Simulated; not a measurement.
LiTiCl3:

```
CELL_PARAMETERS angstrom
5.05918 0.00000 0.00000
0.00000 5.05918 0.00000
0.00000 0.00000 4.86032
ATOMIC_POSITIONS crystal
Ti 0.00000 0.00000 0.50000
Cl 0.00000 0.00000 0.00000
Cl 0.50000 0.00000 0.50000
Cl 0.00000 0.50000 0.50000
Li 0.50000 0.50000 0.50000
```

The cell comes from a database or a generator and needn't be the stable form of this composition.

| Item | Value |
| --- | --- |
| Program | unnamed code |
| Task | single point |
| Functional | PBE |
| Potentials or basis | built-in PAW |
| Cutoff | 420 eV (not typed: the program's choice for these potentials) |
| k mesh | 5 × 5 × 6 |
| Occupations | fermi-dirac, width 0.05 eV |
| Spin | no spin polarisation |

On this cell: pressure -1.2 GPa; largest force under 0.003 eV/Å; band gap on the k mesh none (metal or under the smearing width).

The same run follows on a disturbed copy (atoms moved at random, drawn with an rms of 0.05 Å):

```
Ti Cl Li
1.0
     5.05918    0.00000    0.00000
     0.00000    5.05918    0.00000
     0.00000    0.00000    4.86032
Ti Cl Li
1 3 1
Direct
  0.00585 0.00036 0.49200
  0.00611 0.00499 0.98966
  0.50034 0.01224 0.49668
  0.00577 0.50189 0.50795
  0.50578 0.50302 0.50839
```

Question: What does the disturbed cell give?

Answer: The energy (extrapolated to zero smearing) moves by +2.5 meV/atom; pressure -1.2 GPa; largest force 0.222 eV/Å; band gap on the k mesh none (metal or under the smearing width).

Forces in eV/Å, atoms in the order of the input:
```
Ti  -0.119  0.095 -0.056
Cl  -0.040 -0.048  0.212
Cl   0.184 -0.115 -0.046
Cl  -0.028  0.040 -0.112
Li   0.003  0.028  0.001
```

Stress tensor (GPa, compression positive):
```
-1.49  0.00  0.00
 0.00 -1.50  0.00
 0.00  0.00 -0.65
```

Caveats: semilocal functionals often make such compounds metallic where correlation or magnetic order opens a gap, which also shifts bond lengths.

Cost: of two timed runs behind this (PBE single point; inputs of 5 atoms), the shorter took 6.2 s of wall time and the longer 19 s, on 2 threads of Intel Xeon at 2.5 GHz (Skylake/Cascade Lake). Launch command: `dft run input.yaml --threads 2 --pin off --max-ram 5120MiB --backend cpu --events-out ev --progress --plain --runs-dir out`. The hosts were shared with other jobs. The program was a development build.
